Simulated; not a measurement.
**C2H4BN: single points with varied inputs**

How do the results and run time of C2H4BN respond when the settings are drawn wide?

Method: the settings change from run to run; program: unnamed code, Gaussian basis.

1 further run of the same task is left out (it didn't finish).

## (1) The molecule

An earlier PBE0-D4 in a triple-zeta def2 set relaxation fixed the geometry.

SMILES `B1C=NC1`, 8 atoms, charge 0, spin multiplicity 1.

Atoms are counted from 1 here; the program's logs count them from 0.

Bond lengths: B1–C2 1.513 Å, B1–C4 1.568 Å, B1–H5 1.194 Å, C2–N3 1.302 Å, C2–H6 1.085 Å, N3–C4 1.501 Å, C4–H7 1.086 Å, C4–H8 1.090 Å. Angles: C2–B1–C4 88.4°, C2–B1–H5 128.9°, C4–B1–H5 131.1°, B1–C2–N3 84.0°, B1–C2–H6 146.9°, N3–C2–H6 122.8°, C2–N3–C4 99.8°, B1–C4–N3 76.0°, B1–C4–H7 118.1°, B1–C4–H8 122.1°, N3–C4–H7 109.3°, N3–C4–H8 114.2°, H7–C4–H8 111.4°.

## (2) B2PLYP/pcseg-2

File in.yaml:

```yaml
crystal:
  periodic: [false, false, false]
  atoms:
    - {symbol: B, position_ang: [-0.225788, 0.557548, -0.648178]}
    - {symbol: C, position_ang: [0.519558, 0.897253, 0.624145]}
    - {symbol: N, position_ang: [0.088314, -0.264293, 1.024261]}
    - {symbol: C, position_ang: [-0.039220, -0.959855, -0.299535]}
    - {symbol: H, position_ang: [-1.132226, 1.139024, -1.163228]}
    - {symbol: H, position_ang: [0.838189, 1.675236, 1.310459]}
    - {symbol: H, position_ang: [0.906592, -1.430513, -0.550581]}
    - {symbol: H, position_ang: [-0.863119, -1.671399, -0.353141]}
basis:
  gaussian: {orbitals: pcseg-2}
hamiltonian: {xc: {name: B2PLYP}}
output: {forces: true}
```

On the command line:

```bash
dft run in.yaml --threads 2 --pin off --events-out ev --progress --plain --max-ram 4352MiB
```

What it wrote:

```text
Functional definition: B2PLYP
  name "B2PLYP"
  cite "Grimme, J. Chem. Phys. 124, 034108 (2006) doi:10.1063/1.2148954"
  cite "Becke, Phys. Rev. A 38, 3098 (1988) doi:10.1103/PhysRevA.38.3098"
  cite "Lee, Yang & Parr, Phys. Rev. B 37, 785 (1988) doi:10.1103/PhysRevB.37.785"
  parameter a = 0.53
  parameter c = 0.27
  exchange = (1 - a)*b88_x + a*exact_x
  correlation = (1 - c)*lyp_c + c*(mp2_os + mp2_ss)
1046 factors; integrals over basis functions are off by at most 8.9e-4 eV
mean field evaluation 1: about -4291.2031 eV, gradient 4.1e1 eV
mean field evaluation 2: about -4291.2103 eV, gradient 4.1e1 eV
mean field evaluation 4: about -4295.1170 eV, gradient 8.5e0 eV
mean field evaluation 8: about -4295.2673 eV, gradient 2.7e-1 eV
mean field evaluation 16: about -4295.2677 eV, gradient 1.8e-4 eV
mean field -4295.26767624 eV, -157.8481756649 hartree, gradient 2.8e-6 eV, S^2 0.000000; 0 other end points of the search recorded, 0 dependent functions left out
4 core orbitals not correlated: weight in the atoms' cores, before any rotation towards them, 1.000 or more for the frozen orbitals, at most 0.000 for the correlated occupied ones
reference -4295.26784566 eV, -157.8481818909 hartree; 10, 10 occupied and 162, 162 virtual orbitals, 1046 factors
second order -20.53231972 eV of doubles, -0.00000000 eV of singles
the calculation of the forces begins
Total energy: -4300.81157198 eV, -158.0519100756 hartree
Atom 0 at    -0.225788     0.557548    -0.648178 Å, force    -0.166284     0.188858    -0.276156 eV/Å
Atom 1 at     0.519558     0.897253     0.624145 Å, force     0.173448     0.515261     0.021213 eV/Å
Atom 2 at     0.088314    -0.264293     1.024261 Å, force    -0.056665    -0.321977     0.547789 eV/Å
Atom 3 at    -0.039220    -0.959855    -0.299535 Å, force    -0.016176    -0.325159    -0.330791 eV/Å
Atom 4 at    -1.132226     1.139024    -1.163228 Å, force     0.131105    -0.088714     0.079668 eV/Å
Atom 5 at     0.838189     1.675236     1.310459 Å, force    -0.041330    -0.114348    -0.105296 eV/Å
Atom 6 at     0.906592    -1.430513    -0.550581 Å, force    -0.136231     0.052592     0.050966 eV/Å
Atom 7 at    -0.863119    -1.671399    -0.353141 Å, force     0.112133     0.093486     0.012606 eV/Å
Dipole moment:     0.145630     0.090533    -0.140294 e Å
```

Run time: 10 s. Hardware: 2 threads of Arm Neoverse V2, shared host; peak memory 0.54 GiB.

Largest force 0.638 eV/Å, dipole 1.06 D.

## (3) r2SCAN50/STO-3G

Options: unrestricted orbitals, D4 dispersion, relativity set to none, high accuracy.

Edit in.yaml of step 2 so:

```diff
@@ -12,4 +12,6 @@
 basis:
-  gaussian: {orbitals: pcseg-2}
-hamiltonian: {xc: {name: B2PLYP}}
+  gaussian: {orbitals: STO-3G}
+magnetization: {spin_polarized: true, initial_magnetization: 0}
+hamiltonian: {xc: {name: r2SCAN50}, dispersion: d4, pseudopotentials: {relativity: none}}
+accuracy: high
 output: {forces: true}
```

Same command.

What it wrote:

```text
Functional definition: r2SCAN50
  name "r2SCAN50"
  cite "Bursch, Neugebauer, Ehlert & Grimme, J. Chem. Phys. 156, 134105 (2022) doi:10.1063/5.0086040"
  cite "Furness, Kaplan, Ning, Perdew & Sun, J. Phys. Chem. Lett. 11, 8208 (2020) doi:10.1021/acs.jpclett.0c02405"
  cite "Furness, Kaplan, Ning, Perdew & Sun, J. Phys. Chem. Lett. 11, 9248 (2020) doi:10.1021/acs.jpclett.0c03077"
  parent r2scan
  parameter a = 0.5
  parameter k0 = 0.174
  parameter k1 = 0.065
  parameter a1 = 4.9479
  exchange = (1 - a)*r2scan_x(k0 = k0, k1 = k1, a1 = a1) + a*exact_x
  correlation = r2scan_c
488 factors; integrals over basis functions are off by at most 2.2e-8 eV
mean field evaluation 1: about -4245.8488 eV, gradient 9.9e0 eV
mean field evaluation 2: about -4245.9678 eV, gradient 1.1e1 eV
mean field evaluation 4: about -4246.5894 eV, gradient 3.5e-1 eV
mean field evaluation 8: about -4246.5972 eV, gradient 9.8e-3 eV
mean field evaluation 16: about -4246.5972 eV, gradient 4.6e-6 eV
mean field -4246.59718211 eV, -156.0595679955 hartree, gradient 6.4e-8 eV, S^2 0.000000; 1 other end points of the search recorded, 0 dependent functions left out
the calculation of the forces begins
reference -4246.59718259 eV, -156.0595680133 hartree; 14, 14 occupied and 10, 10 virtual orbitals, 488 factors
Total energy: -4246.63445926 eV, -156.0609379055 hartree
Atom 0 at    -0.225788     0.557548    -0.648178 Å, force    -0.605483     0.681230    -0.218055 eV/Å
Atom 1 at     0.519558     0.897253     0.624145 Å, force     0.481098     1.509000    -1.767374 eV/Å
Atom 2 at     0.088314    -0.264293     1.024261 Å, force    -0.635006    -2.087224     2.735173 eV/Å
Atom 3 at    -0.039220    -0.959855    -0.299535 Å, force    -0.140009     0.269413    -1.086638 eV/Å
Atom 4 at    -1.132226     1.139024    -1.163228 Å, force     0.829647    -0.526889     0.364070 eV/Å
Atom 5 at     0.838189     1.675236     1.310459 Å, force    -0.025105     0.222420     0.047771 eV/Å
Atom 6 at     0.906592    -1.430513    -0.550581 Å, force     0.072905    -0.067070    -0.039143 eV/Å
Atom 7 at    -0.863119    -1.671399    -0.353141 Å, force     0.021953    -0.000880    -0.035804 eV/Å
Dipole moment:     0.125800     0.069094    -0.124198 e Å
```

It took 4.1 s on 2 threads of Arm Neoverse V2, shared host.

Largest force 3.499 eV/Å, dipole 0.91 D, ⟨S²⟩ 0.000.

## (4) PBEsol/def2-mTZVP

Set apart from the defaults: charge -1, multiplicity 2, density fitting with cc-pVTZ-jkfit, finite nuclei, D4 dispersion, the search for lower states set to full.

Edit in.yaml of step 3 so:

```diff
@@ -12,6 +12,7 @@
 basis:
-  gaussian: {orbitals: STO-3G}
-magnetization: {spin_polarized: true, initial_magnetization: 0}
-hamiltonian: {xc: {name: r2SCAN50}, dispersion: d4, pseudopotentials: {relativity: none}}
-accuracy: high
+  gaussian: {orbitals: def2-mTZVP, fitting: {mean_field: cc-pVTZ-jkfit}, nuclear_model: gaussian}
+total_charge: -1
+magnetization: {spin_polarized: true, initial_magnetization: 1}
+hamiltonian: {xc: {name: PBEsol}, dispersion: d4}
+scf: {lower_state_search: full}
 output: {forces: true}
```

Launched as before.

What it wrote:

```text
Functional definition: PBEsol
  name "PBEsol"
  cite "Perdew et al., Phys. Rev. Lett. 100, 136406 (2008) doi:10.1103/PhysRevLett.100.136406"
  cite "Perdew, Burke & Ernzerhof, Phys. Rev. Lett. 77, 3865 (1996) doi:10.1103/PhysRevLett.77.3865"
  parent pbesol
  exchange = pbesol_x
  correlation = pbesol_c
436 factors; integrals over basis functions are off by at most 2.2e-1 eV
mean field evaluation 1: about -4274.8293 eV, gradient 2.9e1 eV
mean field evaluation 2: about -4274.8289 eV, gradient 2.9e1 eV
mean field evaluation 4: about -4277.7792 eV, gradient 1.8e1 eV
mean field evaluation 8: about -4279.5823 eV, gradient 3.6e-1 eV
mean field evaluation 16: about -4279.5836 eV, gradient 8.7e-4 eV
mean field evaluation 32: about -4279.1391 eV, gradient 2.0e0 eV
mean field evaluation 64: about -4178.9840 eV, gradient 1.2e2 eV
mean field evaluation 96: about -4279.5811 eV, gradient 5.3e-1 eV
mean field evaluation 128: about -4279.5836 eV, gradient 9.4e-5 eV
mean field evaluation 160: about -4279.5826 eV, gradient 1.7e-1 eV
mean field evaluation 192: about -4279.5836 eV, gradient 9.1e-6 eV
mean field -4279.58357066 eV, -157.2717954158 hartree, gradient 1.6e-5 eV, S^2 0.752743; 11 other end points of the search recorded, 0 dependent functions left out
the calculation of the forces begins
reference -4279.58361001 eV, -157.2717968619 hartree; 15, 14 occupied and 73, 74 virtual orbitals, 436 factors
Total energy: -4279.63202219 eV, -157.2735759766 hartree
Atom 0 at    -0.225788     0.557548    -0.648178 Å, force     1.276506     1.279406    -1.166157 eV/Å
Atom 1 at     0.519558     0.897253     0.624145 Å, force    -0.675880     2.371548    -2.182139 eV/Å
Atom 2 at     0.088314    -0.264293     1.024261 Å, force     0.320853    -4.408285     3.291957 eV/Å
Atom 3 at    -0.039220    -0.959855    -0.299535 Å, force    -0.781812     0.823881     0.541722 eV/Å
Atom 4 at    -1.132226     1.139024    -1.163228 Å, force    -0.449609     0.299501    -0.515249 eV/Å
Atom 5 at     0.838189     1.675236     1.310459 Å, force     0.238316     0.387544     0.319679 eV/Å
Atom 6 at     0.906592    -1.430513    -0.550581 Å, force     0.496519    -0.282487    -0.268387 eV/Å
Atom 7 at    -0.863119    -1.671399    -0.353141 Å, force    -0.424892    -0.471109    -0.021425 eV/Å
Dipole moment:    -0.032080    -0.252145     0.281471 e Å
```

Wall time 7.5 s (2 threads of Arm Neoverse V2, shared host).

Largest force 5.511 eV/Å, ⟨S²⟩ 0.753.

## (5) LC-wPBE/cc-pVTZ-DK

Options: atoms shaken by 0.15 Å, density fitting with cc-pVTZ-jkfit.

File in.yaml:

```yaml
crystal:
  periodic: [false, false, false]
  atoms:
    - {symbol: B, position_ang: [-0.205369, 0.339385, -0.631210]}
    - {symbol: C, position_ang: [0.213841, 0.917671, 0.481375]}
    - {symbol: N, position_ang: [-0.032360, -0.381982, 1.044596]}
    - {symbol: C, position_ang: [0.146487, -1.062435, -0.387631]}
    - {symbol: H, position_ang: [-1.099870, 1.373290, -1.231998]}
    - {symbol: H, position_ang: [0.983152, 1.543822, 1.157986]}
    - {symbol: H, position_ang: [1.076963, -1.693098, -0.489200]}
    - {symbol: H, position_ang: [-0.713342, -1.966142, -0.112944]}
basis:
  gaussian: {orbitals: cc-pVTZ-DK, fitting: {mean_field: cc-pVTZ-jkfit}}
hamiltonian: {xc: {name: LC-wPBE}}
output: {forces: true}
```

Same command.

What it wrote:

```text
Functional definition: LC-wPBE
  name "LC-wPBE"
  cite "Vydrov & Scuseria, J. Chem. Phys. 125, 234109 (2006) doi:10.1063/1.2409292"
  cite "Heyd & Scuseria, J. Chem. Phys. 120, 7274 (2004) doi:10.1063/1.1668634"
  cite "Ernzerhof & Perdew, J. Chem. Phys. 109, 3313 (1998) doi:10.1063/1.476928"
  cite "Perdew, Burke & Ernzerhof, Phys. Rev. Lett. 77, 3865 (1996) doi:10.1103/PhysRevLett.77.3865"
  parent pbe
  parameter omega = 0.4/bohr
  exchange = pbe_x_sr(omega) + exact_x_lr(omega)
  correlation = pbe_c
436 factors; integrals over basis functions are off by at most 7.1e-1 eV
436 factors; integrals over basis functions are off by at most 4.1e-6 eV
mean field evaluation 1: about -4296.5062 eV, gradient 3.2e1 eV
mean field evaluation 2: about -4297.8839 eV, gradient 2.3e1 eV
mean field evaluation 4: about -4299.0007 eV, gradient 3.4e0 eV
mean field evaluation 8: about -4299.0293 eV, gradient 1.2e-1 eV
mean field evaluation 16: about -4299.0295 eV, gradient 8.4e-5 eV
mean field -4299.02950870 eV, -157.9864204580 hartree, gradient 8.4e-5 eV, S^2 0.000000; 0 other end points of the search recorded, 0 dependent functions left out
the calculation of the forces begins
reference -4299.02950871 eV, -157.9864204582 hartree; 14, 14 occupied and 162, 162 virtual orbitals, 436 factors
Total energy: -4299.02950871 eV, -157.9864204582 hartree
Relativity: scalar
Atom 0 at    -0.205369     0.339385    -0.631210 Å, force    -5.460509     2.456570    -7.981771 eV/Å
Atom 1 at     0.213841     0.917671     0.481375 Å, force     7.453121    -0.448957    10.974452 eV/Å
Atom 2 at    -0.032360    -0.381982     1.044596 Å, force     1.255064     3.996016    -3.920919 eV/Å
Atom 3 at     0.146487    -1.062435    -0.387631 Å, force    -2.753390    -6.584437     4.091974 eV/Å
Atom 4 at    -1.099870     1.373290    -1.231998 Å, force     1.289954    -3.047094     0.600502 eV/Å
Atom 5 at     0.983152     1.543822     1.157986 Å, force    -3.155734    -0.378565    -1.591425 eV/Å
Atom 6 at     1.076963    -1.693098    -0.489200 Å, force    -0.656774     1.691903     0.125309 eV/Å
Atom 7 at    -0.713342    -1.966142    -0.112944 Å, force     2.028269     2.314564    -2.298121 eV/Å
Dipole moment:     0.351762     0.032272     0.016430 e Å
```

Run time: 2.3 s. Hardware: 2 threads of Arm Neoverse V2, shared host.

Largest force 13.274 eV/Å, dipole 1.70 D.

## (6) B97/def2-TZVPP

File in.yaml:

```yaml
crystal:
  periodic: [false, false, false]
  atoms:
    - {symbol: B, position_ang: [-0.225788, 0.557548, -0.648178]}
    - {symbol: C, position_ang: [0.519558, 0.897253, 0.624145]}
    - {symbol: N, position_ang: [0.088314, -0.264293, 1.024261]}
    - {symbol: C, position_ang: [-0.039220, -0.959855, -0.299535]}
    - {symbol: H, position_ang: [-1.132226, 1.139024, -1.163228]}
    - {symbol: H, position_ang: [0.838189, 1.675236, 1.310459]}
    - {symbol: H, position_ang: [0.906592, -1.430513, -0.550581]}
    - {symbol: H, position_ang: [-0.863119, -1.671399, -0.353141]}
basis:
  gaussian: {orbitals: def2-TZVPP}
hamiltonian: {xc: {name: B97}}
output: {forces: true}
```

Same command.

What it wrote:

```text
Functional definition: B97
  name "B97"
  cite "Becke, J. Chem. Phys. 107, 8554 (1997) doi:10.1063/1.475007"
  parameter cx = 0.1943
  parameter cx0 = 0.8094
  parameter cx1 = 0.5073
  parameter cx2 = 0.7481
  parameter css0 = 0.1737
  parameter css1 = 2.3487
  parameter css2 = -2.4868
  parameter cos0 = 0.9454
  parameter cos1 = 0.7471
  parameter cos2 = -4.5961
  exchange = spin_sum(e_x_unif_s*poly(b97_u_x, cx0, cx1, cx2)) + cx*exact_x
  correlation = spin_sum(e_c_pw_same_spin*poly(b97_u_same, css0, css1, css2))
      + integral(e_c_pw_opposite_spin*poly(b97_u_opposite, cos0, cos1, cos2))
920 factors; their error is unknown
mean field evaluation 1: about -4297.2562 eV, gradient 5.1e1 eV
mean field evaluation 2: about -4291.8130 eV, gradient 6.9e1 eV
mean field evaluation 4: about -4303.4071 eV, gradient 5.6e0 eV
mean field evaluation 8: about -4303.4560 eV, gradient 5.5e-1 eV
mean field evaluation 16: about -4303.4564 eV, gradient 5.5e-5 eV
mean field -4303.45638822 eV, -158.1491052795 hartree, gradient 5.7e-5 eV, S^2 0.000000; 0 other end points of the search recorded, 0 dependent functions left out
the calculation of the forces begins
reference -4303.45641248 eV, -158.1491061711 hartree; 14, 14 occupied and 166, 166 virtual orbitals, 920 factors
Total energy: -4303.45641248 eV, -158.1491061711 hartree
Atom 0 at    -0.225788     0.557548    -0.648178 Å, force    -0.136489     0.192325    -0.311283 eV/Å
Atom 1 at     0.519558     0.897253     0.624145 Å, force     0.173025     0.388260     0.045627 eV/Å
Atom 2 at     0.088314    -0.264293     1.024261 Å, force    -0.044542    -0.228923     0.503034 eV/Å
Atom 3 at    -0.039220    -0.959855    -0.299535 Å, force    -0.029465    -0.280314    -0.249722 eV/Å
Atom 4 at    -1.132226     1.139024    -1.163228 Å, force     0.029566    -0.018859     0.013692 eV/Å
Atom 5 at     0.838189     1.675236     1.310459 Å, force     0.008519     0.006964     0.010752 eV/Å
Atom 6 at     0.906592    -1.430513    -0.550581 Å, force     0.007471    -0.032552    -0.009602 eV/Å
Atom 7 at    -0.863119    -1.671399    -0.353141 Å, force    -0.008083    -0.026900    -0.002496 eV/Å
Dipole moment:     0.138790     0.080463    -0.122925 e Å
```

Wall time 5.5 s (2 threads of Arm Neoverse V2, shared host).

Largest force 0.554 eV/Å, dipole 0.97 D.

(Continued in part 2 of 2.)
